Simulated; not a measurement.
# InPt: candidate structures, part 3 of 3

2 trial structures of InPt are relaxed, then compared.

DFT PBE, scalar-relativistic, plane waves, PAW. Earlier steps stand in the parts before.

## Step 8: The relaxation (candidate B)

Input file input.yaml:

```yaml
crystal:
  lattice:
    - [0.0, 3.3295113571, 3.3295113571]
    - [3.3295113571, 0.0, 3.3295113571]
    - [3.3295113571, 3.3295113571, 0.0]
  atoms:
    - { symbol: In, position: [0.0, 0.0, 0.0] }
    - { symbol: In, position: [0.25, 0.25, 0.25] }
    - { symbol: Pt, position: [0.5, 0.5, 0.5] }
    - { symbol: Pt, position: [0.75, 0.75, 0.75] }
basis:
  ecutwfc: 420
kpoints:
  mp_grid: { grid: [12, 12, 12] }
hamiltonian:
  xc: pbe
scf:
  occupations: { method: gaussian, width: 0.1 }
output:
  forces: true
  stress: true
  eigenvalues: true
relax:
  adjacent_minimum: "off"
  f_tol: 0.01
  max_steps: 80
  cell: { stress_tol: 0.05 }
```

Command:

```
dft run input.yaml --threads 1 --pin off --max-ram 2560MiB --backend cpu --events-out ev --progress --plain --runs-dir out
```

Standard output:

```text
Warning: RAYON_NUM_THREADS=1 ignored (pool sized by the plan → 1); use --threads N
Engine: dft, x86_64-unknown-linux-gnu
Pseudopotentials: kind: paw
Pseudopotential: In, paw, valence charge 13, recommended cutoff 420 eV (normal), In.paw
Pseudopotential: Pt, paw, valence charge 18, recommended cutoff 420 eV (normal), Pt.paw
Functional definition: PBE
  parameter kappa = 0.804
  parameter beta = 0.06672455060314922
  exchange = pbe_x(kappa = kappa, mu = beta*pi^2/3)
  correlation = pbe_c(beta = beta)
Crystal: 4 atoms, lattice volume = 73.820 Å³
Basis set: ecut = 420 eV, 1459 PW (Γ), exchange–correlation on 64×64×64 points (8 copies of the dense FFT grid, shifted against one another)
Bands: 38, of which v1, the nominal top of the filled ones, is band 31 counted from 1 (30 counted from 0)
Symmetry: 48 space group operations
Space group: Fd-3m (ITA 227), of the structure as read, at distance tolerance 4.2e-5 Å
k-points: 72 of 1728
Non-local potential: In, projectors of the file, l = 0: 2, l = 1: 2, l = 2: 2, l = 3: 2
Non-local potential: Pt, projectors of the file, l = 0: 3, l = 1: 2, l = 2: 2, l = 3: 1
PAW form: soft (Blöchl's): semilocal exchange-correlation on the pseudo side does not see the compensation charge
PAW one-centre angular grid: In, 590 points (default); XC on 64 Gauss nodes
PAW one-centre angular grid: Pt, 590 points (default); XC on 64 Gauss nodes
Initial density: superposition of atomic densities (neutral atoms: chi_scale 0, normalization atom), corrected by the library's trained network
Initial wavefunctions: pseudopotential atomic-orbital guess
Functional: x = pbe(κ = 0.804, μ = 0.2195149727645171), c = pbe(β = 0.06672455060314922)
SCF iter   1: F=—  HF=-36242.186237 eV  |F-HF|=—  |Δ(HF+E_count)|=         —  Δρ=4.57e-3  dr2=2.74e-2  ethr=1.77e-3  ⟨swp⟩=6.0  Hψ=10210  notcnv=0  defer=18
preconditioner: auto → Kerker (q_TF=auto, 2.650 Å⁻¹)  [metal: Δε(μ)=0.035 eV  Ē_g=12.812 eV  σ=0.100 eV  W_gap=0.19  n_scr=14 (ndim 8)  ℏωp=29.3 eV  f_vac=0.000  D(μ)=2.22/eV (n_scr^D=14)]
SCF iter   2: F=—  HF=-36242.183800 eV  |F-HF|=—  |Δ(HF+E_count)|=   2.44e-3  Δρ=2.74e-3  dr2=9.65e-3  ethr=4.41e-5  ⟨swp⟩=1.6  Hψ=3453  notcnv=0  defer=23
SCF iter   3: F=—  HF=-36242.181830 eV  |F-HF|=—  |Δ(HF+E_count)|=   1.97e-3  Δρ=4.97e-4  dr2=4.51e-4  ethr=1.56e-5  ⟨swp⟩=2.0  Hψ=3021  notcnv=0  defer=23
SCF iter   4: F=—  HF=-36242.181709 eV  |F-HF|=—  |Δ(HF+E_count)|=   1.20e-4  Δρ=1.22e-4  dr2=1.65e-5  ethr=7.28e-7  ⟨swp⟩=2.0  Hψ=3443  notcnv=0  defer=23
SCF iter   5: F=—  HF=-36242.181707 eV  |F-HF|=—  |Δ(HF+E_count)|=   1.95e-6  Δρ=2.78e-5  dr2=5.84e-7  ethr=2.66e-8  ⟨swp⟩=2.3  Hψ=3839  notcnv=0  defer=23
SCF iter   6: F=-36242.181707 eV  HF=-36242.181707 eV  |F-HF|=9.04e-9  |Δ(HF+E_count)|=   3.59e-8  Δρ=6.56e-6  dr2=2.89e-8  ethr=1.61e-10  ⟨swp⟩=8.4  Hψ=12626  notcnv=0
SCF 1 converged in 6 iterations: F = -36242.181707 eV  dr2 = 2.89e-8
relax step   1: F+E_penalty+E_count = -36242.18170733 eV  Δ(F+E_penalty+E_count) = +0.000e0 eV  max|allowed force component| = 1.330e-17 eV/Å  Δτ_max = 0.0000 Å  P = +0.145 GPa  Ω = 73.820 Å³  (6 SCF iters, dr2 threshold 1.00e-7 eV, accepted)
Crystal: 4 atoms, lattice volume = 74.069 Å³
Initial density: handed on by an earlier stage of this run
Initial wavefunctions: those handed on with the density
iter 1 solved again at ethr=1.55e-7 eV; its pass at ethr=3.10e-3 eV (dr2=9.64e-5 eV) is discarded
SCF iter   1: F=—  HF=-36242.181507 eV  |F-HF|=—  |Δ(HF+E_count)|=         —  Δρ=3.16e-4  dr2=1.15e-4  ethr=1.55e-7  ⟨swp⟩=2.0  Hψ=11673  notcnv=0
preconditioner: auto → Kerker (q_TF=auto, 2.649 Å⁻¹)  [metal: Δε(μ)=0.027 eV  Ē_g=12.806 eV  σ=0.100 eV  W_gap=0.15  n_scr=14 (ndim 8)  ℏωp=29.3 eV  f_vac=0.000  D(μ)=2.31/eV (n_scr^D=14)]
SCF iter   2: F=—  HF=-36242.181494 eV  |F-HF|=—  |Δ(HF+E_count)|=   1.24e-5  Δρ=1.62e-4  dr2=3.13e-5  ethr=1.55e-7  ⟨swp⟩=1.0  Hψ=2736  notcnv=0
SCF iter   3: F=—  HF=-36242.181486 eV  |F-HF|=—  |Δ(HF+E_count)|=   8.08e-6  Δρ=2.79e-5  dr2=8.76e-7  ethr=5.04e-8  ⟨swp⟩=2.0  Hψ=3117  notcnv=0
iter 4 did not close the SCF: its close was put off for the readings that it lacked (scf_convergence_deferred on its scf_iter line)
SCF iter   4: F=-36242.181486 eV  HF=-36242.181486 eV  |F-HF|=1.13e-8  |Δ(HF+E_count)|=   1.41e-7  Δρ=5.50e-6  dr2=2.66e-8  ethr=1.41e-9  ⟨swp⟩=2.0  Hψ=3058  notcnv=0
iter 5 did not close the SCF: its close was put off for the readings that it lacked (scf_convergence_deferred on its scf_iter line)
SCF iter   5: F=-36242.181486 eV  HF=-36242.181486 eV  |F-HF|=2.18e-10  |Δ(HF+E_count)|=   1.73e-9  Δρ=1.08e-6  dr2=6.87e-10  ethr=4.29e-11  ⟨swp⟩=2.0  Hψ=3525  notcnv=0
SCF iter   6: F=-36242.181486 eV  HF=-36242.181486 eV  |F-HF|=5.82e-11  |Δ(HF+E_count)|=  5.82e-11  Δρ=3.66e-7  dr2=1.13e-10  ethr=1.11e-12  ⟨swp⟩=1.8  Hψ=7043  notcnv=0
SCF 2 converged in 6 iterations: F = -36242.181486 eV  dr2 = 1.13e-10
relax step   2: F+E_penalty+E_count = -36242.18148610 eV  Δ(F+E_penalty+E_count) = +2.212e-4 eV  max|allowed force component| = 5.204e-17 eV/Å  Δτ_max = 0.0000 Å  P = -0.284 GPa  Ω = 74.069 Å³  energy of the carried Pulay correction = -1.115e-4 eV  (6 SCF iters, dr2 threshold 5.27e-8 eV, rejected (line search))
Crystal: 4 atoms, lattice volume = 73.904 Å³
iter 1 solved again at ethr=7.37e-8 eV; its pass at ethr=3.10e-3 eV (dr2=4.57e-5 eV) is discarded
SCF iter   1: F=—  HF=-36242.181716 eV  |F-HF|=—  |Δ(HF+E_count)|=         —  Δρ=2.12e-4  dr2=5.15e-5  ethr=7.37e-8  ⟨swp⟩=2.0  Hψ=11626  notcnv=0
preconditioner: auto → Kerker (q_TF=auto, 2.650 Å⁻¹)  [metal: Δε(μ)=0.028 eV  Ē_g=12.822 eV  σ=0.100 eV  W_gap=0.16  n_scr=14 (ndim 8)  ℏωp=29.3 eV  f_vac=0.000  D(μ)=2.30/eV (n_scr^D=14)]
SCF iter   2: F=—  HF=-36242.181715 eV  |F-HF|=—  |Δ(HF+E_count)|=   1.02e-6  Δρ=1.09e-4  dr2=1.40e-5  ethr=7.37e-8  ⟨swp⟩=1.0  Hψ=2736  notcnv=0
SCF iter   3: F=—  HF=-36242.181704 eV  |F-HF|=—  |Δ(HF+E_count)|=   1.08e-5  Δρ=1.89e-5  dr2=3.92e-7  ethr=2.26e-8  ⟨swp⟩=2.0  Hψ=3103  notcnv=0
SCF iter   4: F=—  HF=-36242.181707 eV  |F-HF|=—  |Δ(HF+E_count)|=   3.41e-6  Δρ=3.68e-6  dr2=1.13e-8  ethr=6.32e-10  ⟨swp⟩=2.1  Hψ=3109  notcnv=0
SCF iter   5: F=—  HF=-36242.181707 eV  |F-HF|=—  |Δ(HF+E_count)|=  6.33e-10  Δρ=6.79e-7  dr2=2.92e-10  ethr=1.82e-11  ⟨swp⟩=2.0  Hψ=3533  notcnv=0
SCF iter   6: F=—  HF=-36242.181707 eV  |F-HF|=—  |Δ(HF+E_count)|=  2.91e-11  Δρ=2.31e-7  dr2=4.52e-11  ethr=1.00e-12  ⟨swp⟩=4.2  Hψ=8718  notcnv=0
SCF iter   7: F=-36242.181707 eV  HF=-36242.181707 eV  |F-HF|=1.46e-11  |Δ(HF+E_count)|=  7.28e-12  Δρ=6.28e-8  dr2=2.27e-12  ethr=1.00e-12  ⟨swp⟩=4.0  Hψ=8215  notcnv=0
SCF 3 converged in 7 iterations: F = -36242.181707 eV  dr2 = 2.27e-12
relax step   3: F+E_penalty+E_count = -36242.18170748 eV  Δ(F+E_penalty+E_count) = -1.491e-7 eV  max|allowed force component| = 3.845e-17 eV/Å  Δτ_max = 0.0000 Å  P = -0.001 GPa  Ω = 73.904 Å³  energy of the carried Pulay correction = -3.765e-5 eV  (7 SCF iters, accepted)
Initial wavefunctions: pseudopotential atomic-orbital guess (no wavefunctions were taken with the density)
iter 1 solved again at ethr=6.77e-9 eV; its pass at ethr=3.10e-3 eV (dr2=4.20e-6 eV) is discarded
SCF iter   1: F=—  HF=-36242.181742 eV  |F-HF|=—  |Δ(HF+E_count)|=         —  Δρ=2.54e-6  dr2=9.09e-10  ethr=6.77e-9  ⟨swp⟩=4.0  Hψ=18528  notcnv=0
preconditioner: auto → Kerker (q_TF=auto, 2.650 Å⁻¹)  [metal: Δε(μ)=0.027 eV  Ē_g=12.822 eV  σ=0.100 eV  W_gap=0.15  n_scr=14 (ndim 8)  ℏωp=29.3 eV  f_vac=0.000  D(μ)=2.30/eV (n_scr^D=14)]
SCF iter   2: F=—  HF=-36242.181743 eV  |F-HF|=—  |Δ(HF+E_count)|=   7.72e-7  Δρ=1.38e-6  dr2=2.45e-10  ethr=1.47e-12  ⟨swp⟩=2.9  Hψ=5399  notcnv=0
iter 3 did not close the SCF: its close was put off for the readings that it lacked (scf_convergence_deferred on its scf_iter line)
SCF iter   3: F=-36242.181743 eV  HF=-36242.181743 eV  |F-HF|=1.46e-11  |Δ(HF+E_count)|=  1.09e-10  Δρ=2.38e-7  dr2=1.78e-11  ethr=1.00e-12  ⟨swp⟩=2.0  Hψ=4643  notcnv=0
iter 4 did not close the SCF: its close was put off for the readings that it lacked (scf_convergence_deferred on its scf_iter line)
SCF iter   4: F=-36242.181743 eV  HF=-36242.181743 eV  |F-HF|=1.46e-11  |Δ(HF+E_count)|=  7.28e-12  Δρ=4.05e-8  dr2=9.70e-13  ethr=1.00e-12  ⟨swp⟩=1.0  Hψ=2736  notcnv=0
iter 5 did not close the SCF: its close was put off for the readings that it lacked (scf_convergence_deferred on its scf_iter line)
SCF iter   5: F=-36242.181743 eV  HF=-36242.181743 eV  |F-HF|=1.46e-11  |Δ(HF+E_count)|=    0.00e0  Δρ=9.72e-9  dr2=7.32e-14  ethr=1.00e-12  ⟨swp⟩=1.0  Hψ=2736  notcnv=0
iter 6 did not close the SCF: its close was put off for the readings that it lacked (scf_convergence_deferred on its scf_iter line)
SCF iter   6: F=-36242.181743 eV  HF=-36242.181743 eV  |F-HF|=7.28e-12  |Δ(HF+E_count)|=  7.28e-12  Δρ=2.58e-9  dr2=4.08e-15  ethr=1.00e-12  ⟨swp⟩=1.0  Hψ=2736  notcnv=0
SCF iter   7: F=-36242.181743 eV  HF=-36242.181743 eV  |F-HF|=1.46e-11  |Δ(HF+E_count)|=  7.28e-12  Δρ=3.90e-10  dr2=1.15e-16  ethr=1.00e-12  ⟨swp⟩=1.0  Hψ=5797  notcnv=0
SCF 4 converged in 7 iterations: F = -36242.181743 eV  dr2 = 1.15e-16
relax step   4: F+E_penalty+E_count = -36242.18174257 eV  Δ(F+E_penalty+E_count) = -3.508e-5 eV  max|allowed force component| = 5.898e-17 eV/Å  Δτ_max = 0.0000 Å  P = -0.001 GPa  Ω = 73.904 Å³  stress off target by 1.21e-3 GPa  SCF on the basis re-selected at this cell (its energy is not comparable with the rows above)  (7 SCF iters)
basis re-selected at this cell: Δ(F+E_penalty+E_count) = -3.508e-5 eV, ΔP = -0.000 GPa vs the last step (what re-selecting the basis moved, of the pressure what is left beyond the Pulay correction that the steps carried, after the strain that the cell walked since its last selection, with what the two solves' SCF thresholds leave and, on support functions, any second-order correction that the steps lacked; it is no measure of the basis error at this ecutwfc). This SCF's stress stands 1.21e-3 GPa from its target on what of the cell is left free (relax.cell.stress_tol is 5.00e-2 GPa) and its largest allowed force component is 5.90e-17 eV/Å (relax.f_tol is 1.00e-2 eV/Å): within both
SCF converged after 7 iterations
Free energy (F): -36242.181743 eV
Harris-Foulkes:  -36242.181743 eV  (|F-HF|=1.46e-11)
Internal energy: -36242.170232 eV  (E = F + TS)
E sigma→0 (E₀):  -36242.175987 eV
Entropy (-TS):   -0.011511 eV (-2.878 meV/atom)
Fermi energy:    17.113343 eV
--- Per-component energies (eV) ---
  E_band       = -348.888457
  E_kinetic    = 1765.098547
  E_local      = -5370.897162  (includes V_loc(G=0)·N_el)
  E_nonlocal   = 1136.174028
  E_hartree    = 2056.736692
  E_xc         = -954.396535
  E_vxc        = -804.807962  (∫ρ·V_xc dr)
  E_paw        = -27220.655227  (= ΣΔE_a)
  E_vpaw       = -1187.929754  (= ΣTr[D̂ρ^β])
  E_aug_tail   = 0.000464  (compensation charges beyond the density's cutoff)
  E_ewald      = -7654.231038
  E_smearing   = -0.011511  (= −TS)
  E_closure    = 0.000000  (closes the sum)
  Σ components = -36242.181743   (vs F -36242.181743, Δ=0.00e0)
--- Forces (eV/Å), atoms counted from 1 ---
  atom   1  In     0.00000000     0.00000000     0.00000000
  atom   2  In    -0.00000000    -0.00000000    -0.00000000
  atom   3  Pt    -0.00000000    -0.00000000     0.00000000
  atom   4  Pt     0.00000000     0.00000000    -0.00000000
  max |Σ_I F_I| component: 2.31e-17 eV/Å
--- Stress (GPa, compression-positive) ---
       -0.001206       0.000000       0.000000
        0.000000      -0.001206       0.000000
        0.000000       0.000000      -0.001206
  P = ⅓ Tr σ = -0.0012 GPa (-0.012 kbar)
--- Band table (eV; the first three rows and the last of 72) ---
  k-point 0: bands = ["-80.8838", "-80.8715", "-35.1747", "-35.1747", "-35.1747", "-35.0870", "-35.0870", "-35.0870", "1.8868", "1.8868", "1.8868", "1.9266", "1.9266", "2.3360", "2.3360", "2.3360", "2.4518", "2.4518", "6.4663", "12.9883", "12.9883", "12.9883", "13.3577", "13.3577", "14.1058", "14.1058", "14.1058", "15.8256", "15.8256", "17.5372", "18.3190", "19.5390", "19.5390", "19.5390", "21.6130", "21.6130", "21.6130", "22.5879"]
  k-point 1: bands = ["-80.8837", "-80.8716", "-35.1752", "-35.1752", "-35.1742", "-35.0875", "-35.0865", "-35.0865", "1.8748", "1.8748", "1.8859", "1.9431", "1.9431", "2.3331", "2.3331", "2.3349", "2.4535", "2.4535", "6.5497", "12.9030", "12.9030", "12.9392", "13.4569", "13.4569", "13.8739", "14.0905", "14.0905", "15.8175", "15.8175", "17.4770", "18.3689", "19.5607", "19.5607", "19.6788", "20.9067", "21.3680", "21.3680", "22.8358"]
  k-point 2: bands = ["-80.8832", "-80.8721", "-35.1766", "-35.1766", "-35.1730", "-35.0888", "-35.0851", "-35.0851", "1.8578", "1.8578", "1.8838", "1.9714", "1.9714", "2.3272", "2.3272", "2.3309", "2.4564", "2.4564", "6.7989", "12.7234", "12.7664", "12.7664", "13.3710", "13.5850", "13.5850", "14.1049", "14.1049", "15.7900", "15.7900", "17.3966", "18.1482", "19.6129", "19.6129", "19.9546", "20.3803", "20.9105", "20.9105", "23.3379"]
  k-point 71: bands = ["-80.8777", "-80.8777", "-35.1894", "-35.1894", "-35.1311", "-35.1311", "-35.0725", "-35.0725", "1.7754", "1.7754", "2.0395", "2.0395", "2.1598", "2.1598", "2.2484", "2.2484", "2.5080", "2.5080", "10.1069", "10.1069", "11.9900", "11.9900", "13.4688", "13.4688", "13.6992", "13.6992", "15.2067", "15.2067", "15.4208", "15.4208", "15.6140", "15.6140", "21.1673", "21.1673", "21.5172", "21.5172", "26.0941", "26.0941"]
--- Relaxed structure (3 steps of the walk, 2 accepted, 1 SCFs on fresh bases) ---
  F+E_penalty+E_count = -36242.18174257 eV   max|allowed force component| = 5.898e-17 eV/Å   (the final SCF, on the basis selected at the relaxed cell)
  cell:  # Å, volume = 73.9036 Å³
    - [-1.5923037602798722e-35, 3.330774561778558, 3.330774561778558]
    - [3.330774561778558, 0.0, 3.330774561778558]
    - [3.330774561778558, 3.330774561778558, 2.547686016447795e-35]
  atoms:
    - { symbol: In, position: [3.954194870407899e-37, -1.6061562973609175e-35, 8.831035210577612e-36] }
    - { symbol: In, position: [0.25, 0.25, 0.25] }
    - { symbol: Pt, position: [0.5, 0.5, 0.5] }
    - { symbol: Pt, position: [0.75, 0.75, 0.75] }
```

Run time: 30 s. Hardware: 1 thread of AMD EPYC 7B13 (Zen 3), shared host; peak memory 0.51 GiB.

Relaxation path:

```
step  energy from step 1 (eV/cell)  largest force component (eV/Å)  pressure (GPa)  volume (Å³)
   1                        0.0000                          0.0000            0.15        73.82
   2                        0.0002                          0.0000           -0.28        74.07
   3                        0.0000                          0.0000            0.00        73.90
   4                        0.0000                          0.0000            0.00        73.90
```

Step 1 is the start. Step 4 repeats the geometry before it on a plane-wave basis chosen anew for that cell, so its energy need not be comparable with the rows above. Step 2 was tried and not accepted.

Lengths and angles in the start's conventional setting:

|  | before | after | change |
| --- | --- | --- | --- |
| a (Å) | 6.659 | 6.662 | 0.0 % |
| b (Å) | 6.659 | 6.662 | 0.0 % |
| c (Å) | 6.659 | 6.662 | 0.0 % |
| volume (Å³/atom) | 18.45 | 18.48 | +0.1 % |
| shortest distance (Å) | 2.883 | 2.885 | 0.0 % |
| space group (0.01 Å) | Fd-3m | Fd-3m | same |

The run keeps the 48 symmetry operations of the start, so it could not have lowered the symmetry.

## Step 9: The same system, input altered

input.yaml: that of step 8 with these lines changed.

```diff
@@ -12,2 +12,3 @@
   ecutwfc: 420
+  ecutrho_ratio: 0
 kpoints:
@@ -18,6 +19,7 @@
   occupations: { method: gaussian, width: 0.1 }
+  max_iter: 50
 output:
   forces: true
+  eigenvalues: true
   stress: true
-  eigenvalues: true
 relax:
```

Command:

```
dft run input.yaml --threads 1 --pin off --max-ram 2560MiB --backend cpu --events-out ev --progress --plain --runs-dir out
```

Standard output:

```text
Error: invalid value for `basis.ecutrho_ratio`: must be in [1, 1024]; got 0
```

Wall time 0.09 s (1 thread of AMD EPYC 7B13 (Zen 3), shared host); peak memory 0.093 GiB.

## Step 10: What went wrong

The program refused the input before any cycle. The line that matters: «invalid value for `basis.ecutrho_ratio`: must be in [1, 1024]; got 0»

The suspect setting: basis.ecutrho_ratio is 0. A value lies outside the range that the key allows.

What to do: delete basis.ecutrho_ratio (the default then holds).

## Step 11: Ranking

What follows sums up all 3 parts.

Formation energies count from the elements, computed with the same settings in runs not shown here.

| candidate | start | space group at the end | atoms | volume (Å³/atom) | energy above the lowest (meV/atom) | gap on the mesh (eV) | formation energy (eV/atom) |
| --- | --- | --- | --- | --- | --- | --- | --- |
| A | structure listed in a database for this formula (R-3m, No. 166) | R-3m | 2 | 18.73 | 0.0 | 0.00 | -0.252 |
| B | NaTl (B32) type (Fd-3m, No. 227) | Fd-3m | 4 | 18.48 | 139.0 | 0.00 | -0.113 |

In words: The lowest is A, in R-3m; B follows 139 meV/atom higher. Other structures, not tried here, may lie lower. With -0.25 eV/atom the lowest lies under the elements, which doesn't yet make it stable against other compounds of them. The runs treat Pt without spin-orbit coupling.
